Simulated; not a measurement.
**TiH (P6_3/mmc): cell relaxations under several functionals in Python**

A script is to give cell relaxations under several functionals; the system is TiH (P6_3/mmc).

Program: an electronic-structure code through its Python package. The levels of theory stand in the script. These are calculated values, not measurements.

### 1 The structure

Symmetry: P6_3/mmc, No. 194, hexagonal system. The conventional cell has a = 2.878 Å, b = 2.878 Å, c = 5.263 Å, α = 90.00°, β = 90.00°, γ = 120.00°. Ti (site symmetry -3m) has 6 H at 2.12 Å in its first shell of neighbours. H (site symmetry -6m2) is surrounded by 6 Ti at 2.12 Å.

tih.cif, read by the script:

```cif
data_TiH
_cell_length_a 2.877582
_cell_length_b 2.877582
_cell_length_c 5.263294
_cell_angle_alpha 90.00000
_cell_angle_beta 90.00000
_cell_angle_gamma 120.00000
_symmetry_space_group_name_H-M 'P 1'
_symmetry_Int_Tables_number 1
loop_
_symmetry_equiv_pos_as_xyz
'x, y, z'
loop_
_atom_site_label
_atom_site_type_symbol
_atom_site_fract_x
_atom_site_fract_y
_atom_site_fract_z
Ti1 Ti    0.000000    0.000000    0.000000
Ti2 Ti    0.000000    0.000000    0.500000
H3 H    0.666667    0.333333    0.750000
H4 H    0.333333    0.666667    0.250000
```

### 2 The script

File run_lattice.py:

```python
import dft as az
from ase.io import read
import numpy as np

def edges_and_angles(cell):
    cell = np.asarray(cell)
    a, b, c = np.linalg.norm(cell, axis=1)
    cosines = cell[1] @ cell[2] / (b * c), cell[0] @ cell[2] / (a * c), cell[0] @ cell[1] / (a * b)
    return (a, b, c, *np.degrees(np.arccos(cosines)))

atoms = read('tih.cif')
crystal = az.Crystal.from_ase(atoms)

base = (
    crystal.calculation()
    .kpoints(5, 5, 3)
    .basis(420)
    .occupations('Methfessel-Paxton')
    .relax(cell=True, force_tolerance=0.05, max_steps=60)
)

levels = [('lda', 'none'), ('pbesol', 'd3bj'), ('pbesol', 'none')]
print('level            a       b       c    alpha   beta  gamma  V/atom  steps')
for name, dispersion in levels:
    seen = []
    run = base.functional(name, dispersion=dispersion).session().plan()
    done = run.execute(on_event=lambda e: seen.append(e) if e['event'] == 'relax_step' else None)
    cell = done.lattice.cell_ang
    label = name if dispersion == 'none' else f'{name}+{dispersion}'
    print('{:13s} {:7.4f} {:7.4f} {:7.4f} {:6.2f} {:6.2f} {:6.2f}'.format(label, *edges_and_angles(cell)), f'{abs(np.linalg.det(cell)) / len(done.lattice.sites):7.3f} {len(seen):5d}')
```

### 3 What the engine is handed

The package turns the script's settings into the engine's input (first run):

```yaml
crystal:
  lattice:
    - [2.877582, 0.0, 0.0]
    - [-1.4387909999999993, 2.4920591134728327, 0.0]
    - [0.0, 0.0, 5.263294]
  atoms:
    - { symbol: Ti, position: [0.0, 0.0, 0.0] }
    - { symbol: Ti, position: [0.0, 0.0, 0.5] }
    - { symbol: H, position: [0.6666670000000001, 0.333333, 0.75] }
    - { symbol: H, position: [0.333333, 0.666667, 0.25] }
basis:
  ecutwfc: 420.0
kpoints:
  mp_grid:
    grid: [5, 5, 3]
hamiltonian:
  xc: lda
  dispersion: none
scf:
  occupations:
    method: methfessel_paxton
relax:
  f_tol: 0.05
  max_steps: 60
  cell: {}
```

### 4 The run

On the command line:

```bash
$ python run_lattice.py
```

What it wrote:

```text
level            a       b       c    alpha   beta  gamma  V/atom  steps
DeckWarning: the atoms were moved onto the symmetric positions of the space group found under crystal.symmetry.tolerance 1.0e-5 (fractional; no operation is sought that the atoms, as they stand in a round, miss by more than twice it, and no atom is moved by [...]
lda            2.8345  2.8345  5.0635  90.00  90.00 120.00   8.808     8
pbesol+d3bj    2.8157  2.8157  5.0440  90.00  90.00 120.00   8.658     6
pbesol         2.8647  2.8647  5.1162  90.00  90.00 120.00   9.090     6
```

(Warnings from the package without file and line, shortened.)

Wall time 10 s (1 thread of Arm Neoverse V2, shared host); peak memory 0.42 GiB.

### 5 Inputs of later runs

The engine's inputs for the other runs:

Run 2, against run 1:

```diff
@@ -17,2 +17,2 @@
-  xc: lda
-  dispersion: none
+  xc: pbesol
+  dispersion: d3bj
```

Run 3, against run 1:

```diff
@@ -17 +17 @@
-  xc: lda
+  xc: pbesol
```

### 6 The engine's runs

From the records of these 3 runs:

| run | functional | dispersion | energy (eV/atom) | final volume (Å³/atom) | pressure (GPa) | SCF cycles in all | CPU time (s) |
| --- | --- | --- | --- | --- | --- | --- | --- |
| 1 | lda | none | -1233.1992 | 8.81 | 0.00 | 35 | 3.6 |
| 2 | pbesol | d3bj | -1245.3326 | 8.66 | -0.01 | 27 | 2.8 |
| 3 | pbesol | none | -1244.9675 | 9.09 | 0.00 | 26 | 2.8 |

Energies are free energies F = E - TS of the smeared occupations. Totals hang on method, basis and potentials, so only like runs compare.

### 7 How the relaxation of run 1 went

The steps of the relaxation:

```csv
step,E - E(step 1) (eV/cell),largest force component (eV/Å),pressure (GPa),volume (Å³)
1,0.0000,0.0000,-8.84,37.74
2,-0.0677,0.0000,5.78,33.90
3,-0.0899,0.0000,-0.55,35.39
4,-0.0903,0.0000,-0.03,35.25
5,-0.0903,0.0000,0.00,35.24
6,-0.0887,0.0000,-0.05,35.24
7,-0.0887,0.0000,0.00,35.23
8,-0.0887,0.0000,0.00,35.23
```

Step 1 is the start. Steps 6, 8 each repeat the geometry before them on a plane-wave basis chosen anew, so the energy can jump there without any move.

|  | before | after | change |
| --- | --- | --- | --- |
| a (Å) | 2.878 | 2.834 | -1.5 % |
| b (Å) | 2.878 | 2.834 | -1.5 % |
| c (Å) | 5.263 | 5.063 | -3.8 % |
| volume (Å³/atom) | 9.44 | 8.81 | -6.7 % |
| shortest distance (Å) | 2.119 | 2.069 | -2.4 % |
| space group (0.01 Å) | P6_3/mmc | P6_3/mmc | same |

The run keeps the 24 symmetry operations of the start, so it could not have lowered the symmetry.

### 8 The relaxation of run 3, step by step

Relaxation path:

```
step  energy from step 1 (eV/cell)  largest force component (eV/Å)  pressure (GPa)  volume (Å³)
   1                        0.0000                          0.0000           -4.82        37.74
   2                       -0.0338                          0.0000            2.17        35.80
   3                       -0.0371                          0.0000           -0.35        36.46
   4                       -0.0373                          0.0000            0.01        36.36
   5                       -0.0373                          0.0000            0.00        36.36
   6                       -0.0365                          0.0000            0.00        36.36
```

Step 1 is the start. Step 6 repeats the geometry before it on a plane-wave basis chosen anew for that cell, so its energy need not be comparable with the rows above.

|  | before | after | change |
| --- | --- | --- | --- |
| a (Å) | 2.878 | 2.865 | -0.4 % |
| b (Å) | 2.878 | 2.865 | -0.4 % |
| c (Å) | 5.263 | 5.116 | -2.8 % |
| volume (Å³/atom) | 9.44 | 9.09 | -3.7 % |
| shortest distance (Å) | 2.119 | 2.091 | -1.3 % |
| space group (0.01 Å) | P6_3/mmc | P6_3/mmc | same |

Forces and stress were held to the start's 24 operations: a distortion of lower symmetry was not tested.

### 9 Summary of results

| quantity | value |
| --- | --- |
| runs compared | 3 |
| relaxed volume | 8.66 (pbesol d3bj) to 9.09 Å³/atom (pbesol) |

In words: From smallest to largest: PBEsol+D3BJ (8.66 Å³ an atom, -8.2 % against the start), LDA (8.81 Å³ an atom, -6.7 % against the start) and PBEsol (9.09 Å³ an atom, -3.7 % against the start). The spread is 5.0 % in volume. In run 1, the volume shrank by 6.7 % over 5 moves, and the space group stayed P6_3/mmc. In run 3, over 4 moves the cell shrank by 3.7 % in volume, and the space group stayed P6_3/mmc. Spin is left out of this run. Forces vanish by symmetry, so the ions can't move, and the end may be a saddle. For a metal this k-point mesh is coarse: on a finer one energies can move by several to tens of meV an atom and pressures by half a GPa or more, differences at one mesh by less. This cell is a computed structure, which may not be the phase found in nature.
